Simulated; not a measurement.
# SnO2: a jump of Se, part 2 of 3

Aim: the barrier when Se trades places with a neighbouring O vacancy in SnO2, in a supercell of 12 host sites. The ends are relaxed and joined by a climbing-image nudged elastic band.

DFT PBE, scalar-relativistic, plane waves, PAW.

## (5) The cell after the jump, relaxed

Se now sits on the site that was empty.

File input.yaml:

```yaml
crystal:
  lattice:
    - [0.0, 4.8271903452, -3.2381522545]
    - [0.0, -4.8271903452, -3.2381522545]
    - [-4.8271903452, 0.0, 3.2381522545]
  atoms:
    - { symbol: Sn, position: [0.25, 0.75, 0.5] }
    - { symbol: Sn, position: [0.75, 0.25, 0.5] }
    - { symbol: Sn, position: [0.0, 0.0, 0.0] }
    - { symbol: Sn, position: [0.5, 0.5, 0.0] }
    - { symbol: Se, position: [0.9434234766, 0.75, 1.1934234766] }
    - { symbol: O, position: [0.0565765234, 0.25, 0.8065765234] }
    - { symbol: O, position: [0.4434234766, 0.25, 0.1934234766] }
    - { symbol: O, position: [0.5, 0.1934234766, 0.6934234766] }
    - { symbol: O, position: [0.0, 0.6934234766, 0.6934234766] }
    - { symbol: O, position: [0.5, 0.8065765234, 0.3065765234] }
    - { symbol: O, position: [0.0, 0.3065765234, 0.3065765234] }
basis:
  ecutwfc: 420
  xc_grid: 2
kpoints:
  mp_grid: { grid: [3, 3, 3], shift: [0.0, 0.0, 0.0] }
hamiltonian:
  xc: pbe
scf:
  occupations: { method: gaussian, width: 0.02 }
output:
  forces: true
  stress: false
  eigenvalues: true
  write_density: true
  write_potential: true
  elf: true
  volumetric_format: npy
relax:
  adjacent_minimum: "off"
  f_tol: 0.02
  max_steps: 60
```

The run is started by

```
$ dft run input.yaml --threads 4 --pin off --max-ram 10240MiB --backend cpu --events-out ev --progress --plain --runs-dir out
```

What it wrote, shortened:

```text
Warning: RAYON_NUM_THREADS=4 ignored (pool sized by the plan → 4); use --threads N
[...]
Pseudopotentials: kind: paw
Pseudopotential: Sn, paw, valence charge 14, recommended cutoff 420 eV (normal), Sn.paw
Pseudopotential: Se, paw, valence charge 16, recommended cutoff 420 eV (normal), Se.paw
Pseudopotential: O, paw, valence charge 6, recommended cutoff 420 eV (normal), O.paw
Functional definition: PBE
[...]
Crystal: 11 atoms, lattice volume = 150.909 Å³
[...]
relax step   4: F+E_penalty+E_count = -32966.59205944 eV  Δ(F+E_penalty+E_count) = -5.672e-1 eV  max|allowed force component| = 6.905e-1 eV/Å  Δτ_max = 0.2000 Å  (6 SCF iters, dr2 threshold 1.00e-4 eV, accepted)
[...]
relax step   5: F+E_penalty+E_count = -32966.66957351 eV  Δ(F+E_penalty+E_count) = -7.751e-2 eV  max|allowed force component| = 1.390e-1 eV/Å  Δτ_max = 0.0684 Å  (6 SCF iters, dr2 threshold 3.03e-5 eV, accepted)
[...]
SCF iter   5: F=—  HF=-32966.673858 eV  |F-HF|=—  |Δ(HF+E_count)|=   2.54e-6  Δρ=3.02e-5  dr2=1.24e-6  ethr=1.41e-8  ⟨swp⟩=2.0  Hψ=707  notcnv=0  defer=31
```

## (6) The output, continued: Se after trading places with the vacancy, charge +0, atoms relaxed

Output, continued:

```text
SCF iter   6: F=-32966.673858 eV  HF=-32966.673858 eV  |F-HF|=7.01e-8  |Δ(HF+E_count)|=   1.82e-8  Δρ=1.25e-5  dr2=1.90e-7  ethr=1.12e-9  ⟨swp⟩=17.0  Hψ=4125  notcnv=0
SCF 6 converged in 6 iterations: F = -32966.673858 eV  dr2 = 1.90e-7
relax step   6: F+E_penalty+E_count = -32966.67385768 eV  Δ(F+E_penalty+E_count) = -4.284e-3 eV  max|allowed force component| = 3.841e-2 eV/Å  Δτ_max = 0.0143 Å  (6 SCF iters, dr2 threshold 1.21e-6 eV, accepted)
SCF iter   1: F=—  HF=-32966.673988 eV  |F-HF|=—  |Δ(HF+E_count)|=         —  Δρ=5.53e-4  dr2=2.00e-4  ethr=2.14e-6  ⟨swp⟩=2.9  Hψ=975  notcnv=0  defer=31
preconditioner: auto → Resta (q_TF=auto, 2.580 Å⁻¹)  ε∞=3.6  [insulator: Δε(μ)=0.056 eV  Ē_g=18.400 eV  σ=0.020 eV  W_gap=0.94  n_scr=42 (ndim 8)  ℏωp=29.9 eV  f_vac=0.010  D(μ)=1.16/eV (n_scr^D=0)  ε∞_Penn≈3.6]
SCF iter   2: F=—  HF=-32966.673955 eV  |F-HF|=—  |Δ(HF+E_count)|=   3.32e-5  Δρ=2.87e-4  dr2=5.46e-5  ethr=1.85e-7  ⟨swp⟩=1.1  Hψ=649  notcnv=0  defer=31
SCF iter   3: F=—  HF=-32966.673935 eV  |F-HF|=—  |Δ(HF+E_count)|=   1.91e-5  Δρ=8.83e-5  dr2=9.35e-6  ethr=5.06e-8  ⟨swp⟩=2.0  Hψ=689  notcnv=0  defer=31
SCF iter   4: F=—  HF=-32966.673934 eV  |F-HF|=—  |Δ(HF+E_count)|=   1.72e-6  Δρ=2.29e-5  dr2=5.92e-7  ethr=8.65e-9  ⟨swp⟩=2.1  Hψ=713  notcnv=0  defer=31
SCF iter   5: F=—  HF=-32966.673934 eV  |F-HF|=—  |Δ(HF+E_count)|=   5.69e-8  Δρ=1.13e-5  dr2=1.61e-7  ethr=9.26e-11  ⟨swp⟩=16.2  Hψ=3938  notcnv=0
SCF iter   6: F=-32966.673934 eV  HF=-32966.673934 eV  |F-HF|=4.29e-10  |Δ(HF+E_count)|=   8.64e-9  Δρ=3.51e-6  dr2=1.41e-8  ethr=9.26e-11  ⟨swp⟩=9.5  Hψ=3189  notcnv=0
SCF 7 converged in 6 iterations: F = -32966.673934 eV  dr2 = 1.41e-8
relax step   7: F+E_penalty+E_count = -32966.67393378 eV  Δ(F+E_penalty+E_count) = -7.611e-5 eV  max|allowed force component| = 2.119e-2 eV/Å  Δτ_max = 0.0047 Å  (6 SCF iters, accepted)
SCF iter   1: F=—  HF=-32966.674104 eV  |F-HF|=—  |Δ(HF+E_count)|=         —  Δρ=2.47e-4  dr2=3.23e-5  ethr=3.49e-7  ⟨swp⟩=2.0  Hψ=1009  notcnv=0  defer=31
preconditioner: auto → Resta (q_TF=auto, 2.580 Å⁻¹)  ε∞=3.6  [insulator: Δε(μ)=0.059 eV  Ē_g=18.400 eV  σ=0.020 eV  W_gap=0.96  n_scr=42 (ndim 8)  ℏωp=29.9 eV  f_vac=0.010  D(μ)=0.90/eV (n_scr^D=0)  ε∞_Penn≈3.6]
SCF iter   2: F=—  HF=-32966.674073 eV  |F-HF|=—  |Δ(HF+E_count)|=   3.09e-5  Δρ=1.30e-4  dr2=9.66e-6  ethr=2.99e-8  ⟨swp⟩=1.0  Hψ=600  notcnv=0  defer=31
SCF iter   3: F=—  HF=-32966.674073 eV  |F-HF|=—  |Δ(HF+E_count)|=   2.51e-7  Δρ=3.27e-5  dr2=1.32e-6  ethr=8.94e-9  ⟨swp⟩=2.0  Hψ=668  notcnv=0  defer=31
SCF iter   4: F=-32966.674073 eV  HF=-32966.674073 eV  |F-HF|=3.64e-8  |Δ(HF+E_count)|=   2.37e-7  Δρ=9.74e-6  dr2=9.65e-8  ethr=9.26e-11  ⟨swp⟩=13.4  Hψ=3923  notcnv=0
SCF 8 converged in 4 iterations: F = -32966.674073 eV  dr2 = 9.65e-8
relax step   8: F+E_penalty+E_count = -32966.67407272 eV  Δ(F+E_penalty+E_count) = -1.389e-4 eV  max|allowed force component| = 3.090e-3 eV/Å  Δτ_max = 0.0022 Å  (4 SCF iters, accepted)
SCF converged after 4 iterations
Free energy (F): -32966.674073 eV
Harris-Foulkes:  -32966.674073 eV  (|F-HF|=3.64e-8)
Internal energy: -32966.673895 eV  (E = F + TS)
E sigma→0 (E₀):  -32966.673984 eV
Entropy (-TS):   -0.000178 eV (-0.016 meV/atom)
Fermi energy:    11.899096 eV
--- Per-component energies (eV) ---
  E_band       = -549.150595
  E_kinetic    = 1936.617577
  E_local      = -7281.505677  (includes V_loc(G=0)·N_el)
  E_nonlocal   = -427.369509
  E_hartree    = 3866.506172
  E_xc         = -2073.268391
  E_vxc        = -1045.348889  (∫ρ·V_xc dr)
  E_paw        = -19436.930962  (= ΣΔE_a)
  E_vpaw       = -1464.569605  (= ΣTr[D̂ρ^β])
  E_aug_tail   = 0.014116  (compensation charges beyond the density's cutoff)
  E_ewald      = -9550.737221
  E_smearing   = -0.000178  (= −TS)
  E_closure    = 0.000000  (closes the sum)
  Σ components = -32966.674073   (vs F -32966.674073, Δ=0.00e0)
--- Forces (eV/Å), atoms counted from 1 ---
  atom   1  Sn     0.00016947    -0.00016947     0.00000000
  atom   2  Sn    -0.00075307     0.00075307     0.00000000
  atom   3  Sn     0.00110323    -0.00110323     0.00308973
  atom   4  Sn     0.00110323    -0.00110323    -0.00308973
  atom   5  Se    -0.00023391     0.00023391     0.00000000
  atom   6  O      0.00022503    -0.00022503     0.00000000
  atom   7  O     -0.00114410     0.00114410     0.00000000
  atom   8  O     -0.00042945    -0.00017114     0.00038170
  atom   9  O     -0.00042945    -0.00017114    -0.00038170
  atom  10  O      0.00017114     0.00042945     0.00038170
  atom  11  O      0.00017114     0.00042945    -0.00038170
  max |Σ_I F_I| component: 4.67e-5 eV/Å
--- Band table (eV; the first three rows and the last of 8) ---
  k-point 0: bands = ["-35.6706", "-35.6638", "-35.4565", "-35.4522", "-35.3947", "-11.2449", "-11.0889", "-10.7698", "-10.6124", "-10.5665", "-10.5154", "-10.4129", "-10.3698", "-10.3317", "-10.3185", "-10.3047", "-10.3044", "-10.2412", "-10.2059", "-10.2011", "-10.1901", "-10.1894", "-10.1850", "-10.1817", "-10.0968", "-8.7257", "-6.8930", "-6.7772", "-6.7387", "-6.2353", "-5.8456", "-1.4740", "1.7037", "2.1905", "2.8571", "4.8973", "5.1562", "5.3537", "5.9647", "6.3168", "6.5497", "6.7192", "7.4522", "7.5583", "7.5845", "8.4829", "8.7028", "8.7453", "8.8161", "9.0883", "9.2346", "10.1115", "10.2716", "11.8734", "12.5305", "13.0906", "14.6693", "15.6021", "15.6880", "16.2090", "16.4116", "16.6838", "17.4920", "18.0079", "19.5725"]
  k-point 1: bands = ["-35.6706", "-35.6638", "-35.4565", "-35.4522", "-35.3947", "-11.3087", "-10.9773", "-10.9044", "-10.5914", "-10.5160", "-10.4770", "-10.4353", "-10.3744", "-10.3099", "-10.3043", "-10.2970", "-10.2902", "-10.2396", "-10.2087", "-10.2062", "-10.1980", "-10.1942", "-10.1857", "-10.1705", "-10.0955", "-8.4751", "-7.5139", "-7.0220", "-6.5185", "-6.1021", "-5.6870", "-1.6575", "2.2202", "2.7820", "2.9003", "4.3011", "4.9588", "5.4102", "5.8632", "6.0024", "6.8324", "6.9679", "7.3880", "7.5750", "7.9766", "8.2383", "8.4983", "8.7636", "8.7765", "8.9520", "8.9746", "9.9892", "10.2819", "11.2966", "12.6562", "13.1218", "14.1159", "15.1171", "15.8694", "16.4251", "17.2857", "17.6728", "18.0926", "19.4303", "19.7398"]
  k-point 2: bands = ["-35.6706", "-35.6638", "-35.4565", "-35.4522", "-35.3947", "-11.1922", "-11.0495", "-10.8280", "-10.5900", "-10.5620", "-10.5369", "-10.4221", "-10.3633", "-10.3588", "-10.3177", "-10.3110", "-10.2826", "-10.2623", "-10.2506", "-10.2436", "-10.1925", "-10.1857", "-10.1699", "-10.1534", "-10.1041", "-8.4173", "-7.1841", "-6.8567", "-6.8071", "-6.3005", "-5.7293", "-1.6924", "2.1323", "2.8310", "3.2888", "4.4443", "5.2808", "5.6596", "5.8975", "6.1282", "6.2254", "7.0266", "7.0811", "7.2105", "7.8384", "7.9216", "8.2289", "8.5536", "8.9262", "9.0734", "9.3419", "9.7707", "10.2372", "11.3488", "12.6060", "13.7939", "14.7113", "15.5444", "16.0346", "16.3148", "17.1722", "17.2532", "18.1637", "18.5986", "19.3082"]
  k-point 7: bands = ["-35.6706", "-35.6638", "-35.4565", "-35.4522", "-35.3947", "-11.2177", "-11.0105", "-10.9022", "-10.7213", "-10.5219", "-10.5061", "-10.4402", "-10.3756", "-10.3161", "-10.3017", "-10.2960", "-10.2847", "-10.2388", "-10.2146", "-10.2005", "-10.1978", "-10.1812", "-10.1778", "-10.1776", "-10.0985", "-8.0954", "-7.1738", "-7.0884", "-6.9275", "-6.4131", "-5.6677", "-1.8591", "2.4837", "3.2373", "3.5636", "4.1247", "5.0829", "5.3113", "5.5891", "6.0761", "6.3636", "7.1655", "7.4315", "7.8277", "7.8589", "8.2268", "8.3555", "8.3608", "8.6531", "8.8280", "9.2197", "9.7500", "9.9740", "10.7489", "12.9794", "13.9099", "14.2513", "14.8921", "16.3030", "16.4112", "16.4972", "18.1963", "18.4657", "18.8277", "19.7430"]
--- Relaxed structure (8 steps of the walk, 8 accepted, 0 SCFs on fresh bases) ---
  F+E_penalty+E_count = -32966.67407272 eV   max|allowed force component| = 3.090e-3 eV/Å
  atoms:
    - { symbol: Sn, position: [0.34704298724982, 0.75, 0.5970429872498201] }
    - { symbol: Sn, position: [0.7275795807460519, 0.25, 0.47757958074605195] }
    - { symbol: Sn, position: [-0.012269124805947893, 0.013282614561544585, -0.025551739367492478] }
    - { symbol: Sn, position: [0.46116564607096283, 0.48671738543845533, -0.025551739367492478] }
    - { symbol: Se, position: [0.9706674755693042, 0.7499999999999999, 1.2206674755693043] }
    - { symbol: O, position: [0.034032797768104, 0.2500000000000001, 0.784032797768104] }
    - { symbol: O, position: [0.42527529911121065, 0.24999999999999994, 0.1752752991112107] }
    - { symbol: O, position: [0.4975406131098987, 0.19122822731189687, 0.6886520216472453] }
    - { symbol: O, position: [-0.002576205664651715, 0.6911114085373465, 0.6886520216472453] }
    - { symbol: O, position: [0.49754061310989883, 0.8088885914626535, 0.30631238579800185] }
    - { symbol: O, position: [-0.002576205664651632, 0.308771772688103, 0.30631238579800185] }
```

Wall time 30 s (4 threads of Arm Neoverse V1, shared host); peak memory 0.55 GiB.

Step by step:

```csv
step,energy from step 1 (eV/cell),largest force component (eV/Å)
1,0.0000,9.0217
2,-3.7975,5.0415
3,-5.1783,2.7413
4,-5.7455,0.6905
5,-5.8230,0.1390
6,-5.8273,0.0384
7,-5.8274,0.0212
8,-5.8275,0.0031
```

Step 1 is the start.

The atom that moved most is Sn1, by 0.66 Å.

For the maps the cell is shifted so that the defect's site lies at its middle.

Density in a lattice plane of the grid's cell (edges 5.81 and 5.81 Å, at 0.521 of the third edge), which holds Sn and Se and O.

Values in e/Å³, 12 rows by 12 columns:
```
 1.31  0.45  0.20  0.29  1.41  5.81  4.50  0.66  0.10  0.09  0.32  1.22
 0.20  0.19  0.20  0.26  0.74  1.46  0.69  0.16  0.05  0.05  0.11  0.19
 0.17  0.38  0.37  0.21  0.21  0.24  0.18  0.17  0.14  0.08  0.05  0.07
 0.75  2.30  1.42  0.33  0.13  0.21  0.45  0.64  0.46  0.18  0.07  0.15
 3.66  6.89  2.49  0.33  0.20  0.68  3.99  5.46  0.99  0.29  0.12  0.46
 3.30  3.79  0.78  0.18  0.36  2.80 31.56 16.61  1.01  0.32  0.20  0.70
 0.77  0.49  0.15  0.12  0.45  2.53  9.86  2.76  0.69  0.50  0.61  0.61
 0.25  0.09  0.05  0.09  0.29  0.65  0.75  0.61  0.73  3.04  4.61  1.26
 0.23  0.13  0.07  0.06  0.12  0.20  0.24  0.38  2.19 12.55 10.23  1.44
 0.78  0.63  0.19  0.06  0.06  0.11  0.20  0.43  2.41  7.04  3.12  0.69
 4.59  2.39  0.33  0.09  0.16  0.61  1.16  0.73  0.69  0.86  0.57  1.71
 5.86  1.76  0.26  0.17  0.68  4.27  5.19  1.24  0.24  0.16  0.50  3.39
```
Columns run along the first of these edges and rows up along the second, over one cell in 12 and 12 even steps from the bottom left corner. Atoms in the plane (fractional): Sn at (0.78, 0.24), Se at (0.52, 0.49), O at (0.46, 0.96), O at (0.08, 0.57).

ELF in the same plane.

Ten even steps from '0' (0.00) to '9' (0.87):
```
997311269854798510147999
863111368877997300036899
321111257899973100013555
011111125777420000000110
234432111222113454200001
688875210012468998620013
998887410246899999730137
975798411478889999730159
855897314787546899631279
888994127885214788621369
899851148986335887421247
565310269998778875322223
221000379999988743211122
100000258998876431000122
122100024555443320000022
566530001111112210000123
899852000012322211011247
899962001467764222222489
689851025899987422124887
789721148987788621137997
```
Columns run along the first of these edges and rows up along the second, over one cell in 24 and 20 even steps from the bottom left corner. Atoms in the plane (fractional): Sn at (0.78, 0.24), Se at (0.52, 0.49), O at (0.46, 0.96), O at (0.08, 0.57).

Both are smooth fields of the valence electrons: close to the nuclei they are not physical.

The highest ELF values outside the cores: 0.88 beside Se, off the lines to its neighbours, 0.9 Å from Se; 0.86 beside O, off the lines to its neighbours, 0.6 Å from O; 0.82 in the shell around O, 0.6 Å from O.

[end of part 2 of 3]
